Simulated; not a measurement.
# NdGaO2: one candidate of a structure search, part 3 of 3

Aim: relax a trial structure of NdGaO2 and see where it ends.

DFT PBE, scalar-relativistic, plane waves, PAW; 4f electrons in the core of a trivalent norm-conserving potential. The steps go on from the part before.

## 4. Relaxing again on a mesh for the new cell

The input, input.yaml:

```yaml
crystal:
  lattice:
    - [4.1875146112, 0.0, 0.0]
    - [0.0, 4.1875146112, 0.0]
    - [0.0, 0.0, 3.1502961425]
  atoms:
    - { symbol: Nd, position: [0.5, 0.5, 0.0] }
    - { symbol: Ga, position: [0.0, 0.0, 0.0] }
    - { symbol: O, position: [0.0, 0.5, 0.5] }
    - { symbol: O, position: [0.5, 0.0, 0.5] }
basis:
  ecutwfc: 660
kpoints:
  mp_grid: { grid: [12, 12, 14] }
hamiltonian:
  xc: pbe
  pseudopotentials:
    kind: paw
    paw: { Nd: "pseudopotentials/pbe/nc/lanthanide_3plus/Nd.nc.paw" }
scf:
  occupations: { method: gaussian, width: 0.1 }
output:
  forces: true
  stress: true
  eigenvalues: true
relax:
  adjacent_minimum: "off"
  f_tol: 0.01
  max_steps: 80
  cell: { stress_tol: 0.05 }
```

Launch:

```sh
dft run input.yaml --threads 1 --pin off --max-ram 2560MiB --backend cpu --events-out ev --progress --plain --runs-dir out
```

What it wrote:

```text
Warning: RAYON_NUM_THREADS=1 ignored (pool sized by the plan → 1); use --threads N
Nd: read from a norm-conserving record beside PAW files; such a site has no one-centre terms, and under a hybrid no exact exchange with its core (scaled_semilocal), whatever hamiltonian.pseudopotentials.frozen_core_exchange says
Engine: dft, aarch64-unknown-linux-gnu
Pseudopotentials: kind: paw
Pseudopotential: Nd, nc, valence charge 11, recommended cutoff 653.07327 eV (normal), <dir>
Pseudopotential: Ga, paw, valence charge 13, recommended cutoff 420 eV (normal), Ga.paw
Pseudopotential: O, paw, valence charge 6, recommended cutoff 420 eV (normal), O.paw
Functional definition: PBE
  parameter kappa = 0.804
  parameter beta = 0.06672455060314922
  exchange = pbe_x(kappa = kappa, mu = beta*pi^2/3)
  correlation = pbe_c(beta = beta)
Crystal: 4 atoms, lattice volume = 55.241 Å³
Basis set: ecut = 660 eV, 2133 PW (Γ), exchange–correlation on 72×72×54 points (8 copies of the dense FFT grid, shifted against one another)
Bands: 22, of which v1, the nominal top of the filled ones, is band 18 counted from 1 (17 counted from 0)
Symmetry: 16 space group operations
Space group: P4/mmm (ITA 123), of the structure as read, at distance tolerance 3.8e-5 Å
k-points: 224 of 2016
Non-local potential: Nd, projectors of the file, l = 0: 2, l = 1: 2, l = 2: 2, l = 3: 1
Non-local potential: Ga, projectors of the file, l = 0: 2, l = 1: 2, l = 2: 3, l = 3: 1
Non-local potential: O, projectors of the file, l = 0: 2, l = 1: 2, l = 2: 1
PAW form: soft (Blöchl's): semilocal exchange-correlation on the pseudo side does not see the compensation charge
PAW one-centre angular grid: Ga, 590 points (default); XC on 64 Gauss nodes
PAW one-centre angular grid: O, 110 points (default); XC on 64 Gauss nodes
Initial density: superposition of atomic densities (chi_scale 0.1, normalization cell, long waves kept (reshape's long-wave potential 0.00 eV rms))
Initial wavefunctions: pseudopotential atomic-orbital guess
Functional: x = pbe(κ = 0.804, μ = 0.2195149727645171), c = pbe(β = 0.06672455060314922)
SCF iter   1: F=—  HF=-5960.549152 eV  |F-HF|=—  |Δ(HF+E_count)|=         —  Δρ=9.70e-2  dr2=5.23e0  ethr=3.10e-3  ⟨swp⟩=5.1  Hψ=20651  notcnv=0
preconditioner: auto → Kerker (q_TF=auto, 2.540 Å⁻¹)  [metal: Δε(μ)=0.024 eV  Ē_g=14.245 eV  σ=0.100 eV  W_gap=0.14  n_scr=18 (ndim 8)  ℏωp=29.1 eV  f_vac=0.000  D(μ)=0.70/eV (n_scr^D=4)]
SCF iter   2: F=—  HF=-5959.739666 eV  |F-HF|=—  |Δ(HF+E_count)|=   8.09e-1  Δρ=2.53e-2  dr2=4.61e-1  ethr=3.10e-3  ⟨swp⟩=2.3  Hψ=9702  notcnv=0  defer=2
SCF iter   3: F=—  HF=-5959.684573 eV  |F-HF|=—  |Δ(HF+E_count)|=   5.51e-2  Δρ=8.42e-3  dr2=6.44e-2  ethr=1.28e-3  ⟨swp⟩=2.2  Hψ=7423  notcnv=0  defer=3
SCF iter   4: F=—  HF=-5959.683430 eV  |F-HF|=—  |Δ(HF+E_count)|=   1.14e-3  Δρ=5.60e-3  dr2=1.49e-2  ethr=1.79e-4  ⟨swp⟩=2.1  Hψ=8756  notcnv=0  defer=3
SCF iter   5: F=—  HF=-5959.673728 eV  |F-HF|=—  |Δ(HF+E_count)|=   9.70e-3  Δρ=1.72e-3  dr2=1.71e-3  ethr=4.13e-5  ⟨swp⟩=2.0  Hψ=8420  notcnv=0  defer=4
SCF iter   6: F=—  HF=-5959.673744 eV  |F-HF|=—  |Δ(HF+E_count)|=   1.64e-5  Δρ=3.93e-4  dr2=1.43e-4  ethr=4.74e-6  ⟨swp⟩=2.7  Hψ=8799  notcnv=0  defer=4
SCF iter   7: F=—  HF=-5959.673727 eV  |F-HF|=—  |Δ(HF+E_count)|=   1.74e-5  Δρ=1.14e-4  dr2=1.02e-5  ethr=3.97e-7  ⟨swp⟩=2.0  Hψ=7580  notcnv=0  defer=4
SCF iter   8: F=—  HF=-5959.673757 eV  |F-HF|=—  |Δ(HF+E_count)|=   3.05e-5  Δρ=2.02e-5  dr2=1.81e-7  ethr=2.85e-8  ⟨swp⟩=2.0  Hψ=8442  notcnv=0  defer=4
SCF iter   9: F=-5959.673758 eV  HF=-5959.673758 eV  |F-HF|=9.51e-9  |Δ(HF+E_count)|=   1.23e-7  Δρ=4.10e-6  dr2=1.22e-8  ethr=2.78e-10  ⟨swp⟩=6.4  Hψ=24969  notcnv=0
SCF 1 converged in 9 iterations: F = -5959.673758 eV  dr2 = 1.22e-8
relax step   1: F+E_penalty+E_count = -5959.67375755 eV  Δ(F+E_penalty+E_count) = +0.000e0 eV  max|allowed force component| = 1.893e-29 eV/Å  Δτ_max = 0.0000 Å  P = +0.027 GPa  Ω = 55.241 Å³  (9 SCF iters, dr2 threshold 1.00e-7 eV, accepted)
Crystal: 4 atoms, lattice volume = 55.266 Å³
Initial density: handed on by an earlier stage of this run
Initial wavefunctions: those handed on with the density
iter 1 solved again at ethr=4.30e-8 eV; its pass at ethr=3.10e-3 eV (dr2=1.55e-5 eV) is discarded
SCF iter   1: F=—  HF=-5959.673685 eV  |F-HF|=—  |Δ(HF+E_count)|=         —  Δρ=1.85e-4  dr2=1.65e-5  ethr=4.30e-8  ⟨swp⟩=3.0  Hψ=29501  notcnv=0
preconditioner: auto → Kerker (q_TF=auto, 2.540 Å⁻¹)  [metal: Δε(μ)=0.046 eV  Ē_g=14.380 eV  σ=0.100 eV  W_gap=0.25  n_scr=18 (ndim 8)  ℏωp=29.1 eV  f_vac=0.000  D(μ)=0.21/eV (n_scr^D=0)]
SCF iter   2: F=—  HF=-5959.673712 eV  |F-HF|=—  |Δ(HF+E_count)|=   2.63e-5  Δρ=1.08e-4  dr2=7.23e-6  ethr=4.30e-8  ⟨swp⟩=1.0  Hψ=4928  notcnv=0
SCF iter   3: F=—  HF=-5959.673710 eV  |F-HF|=—  |Δ(HF+E_count)|=   1.71e-6  Δρ=5.63e-5  dr2=1.67e-6  ethr=2.01e-8  ⟨swp⟩=2.2  Hψ=8614  notcnv=0
SCF iter   4: F=—  HF=-5959.673710 eV  |F-HF|=—  |Δ(HF+E_count)|=   3.30e-7  Δρ=1.89e-5  dr2=1.10e-7  ethr=4.64e-9  ⟨swp⟩=2.0  Hψ=6312  notcnv=0
SCF iter   5: F=-5959.673710 eV  HF=-5959.673710 eV  |F-HF|=9.79e-9  |Δ(HF+E_count)|=   1.09e-9  Δρ=4.39e-6  dr2=1.15e-8  ethr=9.17e-11  ⟨swp⟩=5.1  Hψ=20880  notcnv=0
SCF 2 converged in 5 iterations: F = -5959.673710 eV  dr2 = 1.15e-8
relax step   2: F+E_penalty+E_count = -5959.67370961 eV  Δ(F+E_penalty+E_count) = +4.794e-5 eV  max|allowed force component| = 5.719e-30 eV/Å  Δτ_max = 0.0000 Å  P = -0.025 GPa  Ω = 55.266 Å³  energy of the carried Pulay correction = -1.077e-6 eV  (5 SCF iters, dr2 threshold 3.30e-8 eV, rejected (line search))
Crystal: 4 atoms, lattice volume = 55.252 Å³
iter 1 solved again at ethr=2.06e-8 eV; its pass at ethr=3.10e-3 eV (dr2=7.41e-6 eV) is discarded
SCF iter   1: F=—  HF=-5959.673737 eV  |F-HF|=—  |Δ(HF+E_count)|=         —  Δρ=1.33e-4  dr2=8.17e-6  ethr=2.06e-8  ⟨swp⟩=3.0  Hψ=29503  notcnv=0
preconditioner: auto → Kerker (q_TF=auto, 2.540 Å⁻¹)  [metal: Δε(μ)=0.034 eV  Ē_g=14.381 eV  σ=0.100 eV  W_gap=0.19  n_scr=18 (ndim 8)  ℏωp=29.1 eV  f_vac=0.000  D(μ)=0.21/eV (n_scr^D=0)]
SCF iter   2: F=—  HF=-5959.673768 eV  |F-HF|=—  |Δ(HF+E_count)|=   3.08e-5  Δρ=7.71e-5  dr2=3.57e-6  ethr=2.06e-8  ⟨swp⟩=1.0  Hψ=4928  notcnv=0
SCF iter   3: F=—  HF=-5959.673766 eV  |F-HF|=—  |Δ(HF+E_count)|=   1.62e-6  Δρ=3.70e-5  dr2=7.13e-7  ethr=9.92e-9  ⟨swp⟩=2.2  Hψ=8485  notcnv=0
SCF iter   4: F=—  HF=-5959.673766 eV  |F-HF|=—  |Δ(HF+E_count)|=   1.50e-7  Δρ=1.32e-5  dr2=5.26e-8  ethr=1.98e-9  ⟨swp⟩=2.9  Hψ=8546  notcnv=0
SCF iter   5: F=—  HF=-5959.673766 eV  |F-HF|=—  |Δ(HF+E_count)|=  1.74e-10  Δρ=3.03e-6  dr2=5.51e-9  ethr=1.46e-10  ⟨swp⟩=2.0  Hψ=7385  notcnv=0
SCF iter   6: F=—  HF=-5959.673766 eV  |F-HF|=—  |Δ(HF+E_count)|=  3.71e-10  Δρ=1.26e-6  dr2=5.98e-10  ethr=1.53e-11  ⟨swp⟩=2.0  Hψ=7902  notcnv=0
SCF iter   7: F=—  HF=-5959.673766 eV  |F-HF|=—  |Δ(HF+E_count)|=  2.15e-10  Δρ=4.74e-7  dr2=1.25e-10  ethr=1.66e-12  ⟨swp⟩=2.2  Hψ=8436  notcnv=0
SCF iter   8: F=-5959.673766 eV  HF=-5959.673766 eV  |F-HF|=5.46e-12  |Δ(HF+E_count)|=  1.00e-11  Δρ=1.54e-7  dr2=1.32e-11  ethr=1.00e-12  ⟨swp⟩=5.1  Hψ=20220  notcnv=0
SCF 3 converged in 8 iterations: F = -5959.673766 eV  dr2 = 1.32e-11
relax step   3: F+E_penalty+E_count = -5959.67376608 eV  Δ(F+E_penalty+E_count) = -8.528e-6 eV  max|allowed force component| = 2.662e-30 eV/Å  Δτ_max = 0.0000 Å  P = +0.006 GPa  Ω = 55.252 Å³  energy of the carried Pulay correction = -4.549e-7 eV  (8 SCF iters, accepted)
Initial wavefunctions: pseudopotential atomic-orbital guess (no wavefunctions were taken with the density)
iter 1 solved again at ethr=1.07e-8 eV; its pass at ethr=3.10e-3 eV (dr2=3.85e-6 eV) is discarded
SCF iter   1: F=—  HF=-5959.673735 eV  |F-HF|=—  |Δ(HF+E_count)|=         —  Δρ=1.24e-6  dr2=1.59e-10  ethr=1.07e-8  ⟨swp⟩=4.7  Hψ=40151  notcnv=0
preconditioner: auto → Kerker (q_TF=auto, 2.540 Å⁻¹)  [metal: Δε(μ)=0.031 eV  Ē_g=14.381 eV  σ=0.100 eV  W_gap=0.17  n_scr=18 (ndim 8)  ℏωp=29.1 eV  f_vac=0.000  D(μ)=0.21/eV (n_scr^D=0)]
SCF iter   2: F=—  HF=-5959.673767 eV  |F-HF|=—  |Δ(HF+E_count)|=   3.20e-5  Δρ=6.27e-7  dr2=7.93e-11  ethr=1.00e-12  ⟨swp⟩=3.8  Hψ=13964  notcnv=0
SCF iter   3: F=-5959.673767 eV  HF=-5959.673767 eV  |F-HF|=2.18e-11  |Δ(HF+E_count)|=    0.00e0  Δρ=3.68e-7  dr2=1.67e-11  ethr=1.00e-12  ⟨swp⟩=6.5  Hψ=23689  notcnv=0
SCF 4 converged in 3 iterations: F = -5959.673767 eV  dr2 = 1.67e-11
relax step   4: F+E_penalty+E_count = -5959.67376664 eV  Δ(F+E_penalty+E_count) = -5.565e-7 eV  max|allowed force component| = 2.367e-30 eV/Å  Δτ_max = 0.0000 Å  P = +0.006 GPa  Ω = 55.252 Å³  stress off target by 6.38e-3 GPa  SCF on the basis re-selected at this cell (its energy is not comparable with the rows above)  (3 SCF iters)
basis re-selected at this cell: Δ(F+E_penalty+E_count) = -5.565e-7 eV, ΔP = -0.000 GPa vs the last step (what re-selecting the basis moved, of the pressure what is left beyond the Pulay correction that the steps carried, after the strain that the cell walked since its last selection, with what the two solves' SCF thresholds leave and, on support functions, any second-order correction that the steps lacked; it is no measure of the basis error at this ecutwfc). This SCF's stress stands 6.38e-3 GPa from its target on what of the cell is left free (relax.cell.stress_tol is 5.00e-2 GPa) and its largest allowed force component is 2.37e-30 eV/Å (relax.f_tol is 1.00e-2 eV/Å): within both
SCF converged after 3 iterations
Free energy (F): -5959.673767 eV
Harris-Foulkes:  -5959.673767 eV  (|F-HF|=2.18e-11)
Internal energy: -5959.672706 eV  (E = F + TS)
E sigma→0 (E₀):  -5959.673236 eV
Entropy (-TS):   -0.001061 eV (-0.265 meV/atom)
Fermi energy:    12.572152 eV
--- Per-component energies (eV) ---
  E_band       = -12.536829
  E_kinetic    = 702.071120
  E_local      = -2557.042501  (includes V_loc(G=0)·N_el)
  E_nonlocal   = 569.679223
  E_hartree    = 1086.022960
  E_xc         = -473.643866
  E_vxc        = -428.897356  (∫ρ·V_xc dr)
  E_paw        = -2297.383649  (= ΣΔE_a)
  E_vpaw       = -470.393974  (= ΣTr[D̂ρ^β])
  E_aug_tail   = 0.000756  (compensation charges beyond the density's cutoff)
  E_ewald      = -2989.376750
  E_smearing   = -0.001061  (= −TS)
  E_closure    = -0.000000  (closes the sum)
  Σ components = -5959.673767   (vs F -5959.673767, Δ=0.00e0)
--- Forces (eV/Å), atoms counted from 1 ---
  atom   1  Nd     0.00000000     0.00000000     0.00000000
  atom   2  Ga     0.00000000     0.00000000     0.00000000
  atom   3  O     -0.00000000    -0.00000000     0.00000000
  atom   4  O      0.00000000     0.00000000     0.00000000
  max |Σ_I F_I| component: 3.16e-30 eV/Å
--- Stress (GPa, compression-positive) ---
        0.006378       0.000000       0.000000
        0.000000       0.006378       0.000000
        0.000000       0.000000       0.004261
  P = ⅓ Tr σ = 0.0057 GPa (0.057 kbar)
--- Band table (eV; the first three rows and the last of 224) ---
  k-point 0: bands = ["-25.7938", "-6.9200", "-6.9200", "-6.0088", "-5.7596", "-5.0895", "-2.3925", "-2.3629", "-2.2453", "-2.2453", "-2.2171", "7.2181", "8.2687", "8.2687", "9.7313", "10.1875", "10.1894", "10.1894", "12.4234", "14.5451", "15.2018", "17.4179"]
  k-point 1: bands = ["-25.7828", "-6.9051", "-6.9051", "-6.3587", "-5.4749", "-5.0708", "-2.3921", "-2.3567", "-2.2492", "-2.2492", "-2.2224", "7.0999", "8.2539", "8.2539", "9.8266", "9.9903", "10.1349", "10.1349", "12.6772", "14.5865", "15.4366", "17.3585"]
  k-point 2: bands = ["-25.7518", "-6.8629", "-6.8629", "-6.8545", "-5.1537", "-5.0172", "-2.3908", "-2.3393", "-2.2599", "-2.2599", "-2.2379", "6.7776", "8.1879", "8.1879", "9.5084", "10.0200", "10.0200", "10.1020", "13.4098", "14.7062", "16.0252", "17.1897"]
  k-point 223: bands = ["-25.5455", "-7.8656", "-6.8276", "-6.8276", "-5.2235", "-5.2235", "-2.3722", "-2.3048", "-2.2311", "-2.1888", "-2.1888", "7.0511", "7.6841", "8.4167", "8.4167", "9.1885", "10.2880", "10.8231", "15.0782", "15.0782", "16.8150", "17.4078"]
--- Relaxed structure (3 steps of the walk, 2 accepted, 1 SCFs on fresh bases) ---
  F+E_penalty+E_count = -5959.67376664 eV   max|allowed force component| = 2.367e-30 eV/Å   (the final SCF, on the basis selected at the relaxed cell)
  cell:  # Å, volume = 55.2516 Å³
    - [4.187032596137111, 6.61747270493135e-36, 0.0]
    - [6.61747270493135e-36, 4.187032596137111, 0.0]
    - [0.0, 0.0, 3.151605059009521]
  atoms:
    - { symbol: Nd, position: [0.5, 0.5, 0.0] }
    - { symbol: Ga, position: [-3.5089261171718952e-40, -8.772315292929738e-40, 0.0] }
    - { symbol: O, position: [-3.5089261171703116e-40, 0.5, 0.5] }
    - { symbol: O, position: [0.5, -2.2808019761617048e-39, 0.5] }
```

Run time: 2.1 min. Hardware: 1 thread of Arm Neoverse V1, shared host; peak memory 0.65 GiB.

The steps of the relaxation:

| step | E - E(step 1) (eV/cell) | largest force component (eV/Å) | pressure (GPa) | volume (Å³) |
| --- | --- | --- | --- | --- |
| 1 | 0.0000 | 0.0000 | 0.03 | 55.24 |
| 2 | 0.0000 | 0.0000 | -0.02 | 55.27 |
| 3 | 0.0000 | 0.0000 | 0.01 | 55.25 |
| 4 | 0.0000 | 0.0000 | 0.01 | 55.25 |

Step 1 is the start. Step 4 repeats the geometry before it on a plane-wave basis chosen anew for that cell, so its energy need not be comparable with the rows above. Step 2 was tried and not accepted.

|  | before | after | change |
| --- | --- | --- | --- |
| a (Å) | 4.188 | 4.187 | 0.0 % |
| b (Å) | 4.188 | 4.187 | 0.0 % |
| c (Å) | 3.150 | 3.152 | 0.0 % |
| volume (Å³/atom) | 13.81 | 13.81 | 0.0 % |
| shortest distance (Å) | 2.620 | 2.620 | 0.0 % |
| space group (0.01 Å) | P4/mmm | P4/mmm | same |

Forces and stress were held to the start's 16 operations: a distortion of lower symmetry was not tested.

## 5. The same system, input altered

The input, input.yaml:

```yaml
crystal:
  lattice:
    - [4.1870325961, 0.0, 0.0]
    - [0.0, 4.1870325961, 0.0]
    - [0.0, 0.0, 3.151605059]
  atoms:
    - { symbol: Nd, position: [0.5, 0.5, 0.0] }
    - { symbol: Ga, position: [0.0, 0.0, 0.0] }
    - { symbol: O, position: [0.0, 0.5, 0.5] }
    - { symbol: O, position: [0.5, 0.0, 0.5] }
basis:
  ecutwfc: 660
kpoints:
  mp_grid: { grid: [12, 12, 14] }
hamiltonian:
  xc: pbe
  pseudopotentials:
    kind: paw
    paw: { Nd: "pseudopotentials/pbe/nc/lanthanide_3plus/Nd.nc.paw" }
scf:
  occupations: { method: methfessel_paxton, width: 5.0 }
  max_iter: 50
output:
  forces: true
  eigenvalues: true
  stress: true
```

Launch:

```sh
dft run input.yaml --threads 1 --pin off --max-ram 2560MiB --backend cpu --events-out ev --progress --plain --runs-dir out
```

What it wrote, shortened:

```text
Warning: RAYON_NUM_THREADS=1 ignored (pool sized by the plan → 1); use --threads N
Nd: read from a norm-conserving record beside PAW files; such a site has no one-centre terms, and under a hybrid no exact exchange with its core (scaled_semilocal), whatever hamiltonian.pseudopotentials.frozen_core_exchange says
band count auto-derived: 43, from the close of a first SCF at 22 (N_el = 36.0; filled up to band 18; 22 by the electrons, moments and atoms)
[...]
--- Forces (eV/Å), atoms counted from 1 ---
  atom   1  Nd     0.00000000     0.00000000     0.00000000
  atom   2  Ga     0.00000000     0.00000000     0.00000000
  atom   3  O      0.00000000     0.00000000     0.00000000
  atom   4  O      0.00000000    -0.00000000     0.00000000
[...]
--- Stress (GPa, compression-positive) ---
        0.639382       0.000000       0.000000
        0.000000       0.639382       0.000000
        0.000000       0.000000      -1.770014
  P = ⅓ Tr σ = -0.1638 GPa (-1.638 kbar)
--- Band table (eV; the first three rows and the last of 224) ---
[...]
```

Run time: 97 s. Hardware: 1 thread of Arm Neoverse V1, shared host; peak memory 0.88 GiB.

## 6. A look at that input

The run converged and reported no error, with warnings (mixed paw set). That alone doesn't make the input a sound one.

The suspect setting: scf.occupations.method is methfessel_paxton; scf.occupations.width is 5.0. The width is far wider than usual, so occupations near the Fermi level are blurred and the entropy term grows.

To undo it: set scf.occupations.method to gaussian and scf.occupations.width to 0.1.

| run | ending | energy change | pressure (GPa) | gap (eV) | force (eV/Å) | cycles | time |
| --- | --- | --- | --- | --- | --- | --- | --- |
| step 4 | converged | 0 | 0.0 | 0.00 | 0.00 | - | 2.1 min |
| altered | converged | +361.2 meV/atom (σ→0) | -0.2 | 0.00 | 0.00 | 17 | 97 s |

Changing the smearing moves the energy by +361.2 meV/atom (σ→0 values).

## 7. Outcome

The summary covers parts 1 to 3. Changes of volume or cell count from the first structure of part 1.

```
                                                              quantity                                                                      value
                                symmetry at the end (tolerance 0.05 Å)                                               space group P4/mmm (No. 123)
                                                     conventional cell  a = 4.187 Å, b = 4.187 Å, c = 3.152 Å, α = 90.00°, β = 90.00°, γ = 90.00°
                                                                volume                                                              13.81 Å³/atom
energy over the elements (uncorrected; H, N, O, F and Cl as molecules)                                                              -1.68 eV/atom
                                                       gap on the mesh                                                               none (metal)
```

What this shows: The space group P4/mmm (No. 123) is kept, and the volume per atom shrinks by 7.3 % from the first guess. A negative formation energy is needed for stability but isn't enough; other structures and compounds were not set against it here. No finished test with a distortion of lower symmetry is shown, so the end may be a saddle point. Spin-orbit coupling is left out for Nd. The lanthanide's 4f electrons sit in the core of its potential, so it is trivalent by construction and shows no f bands or moments.
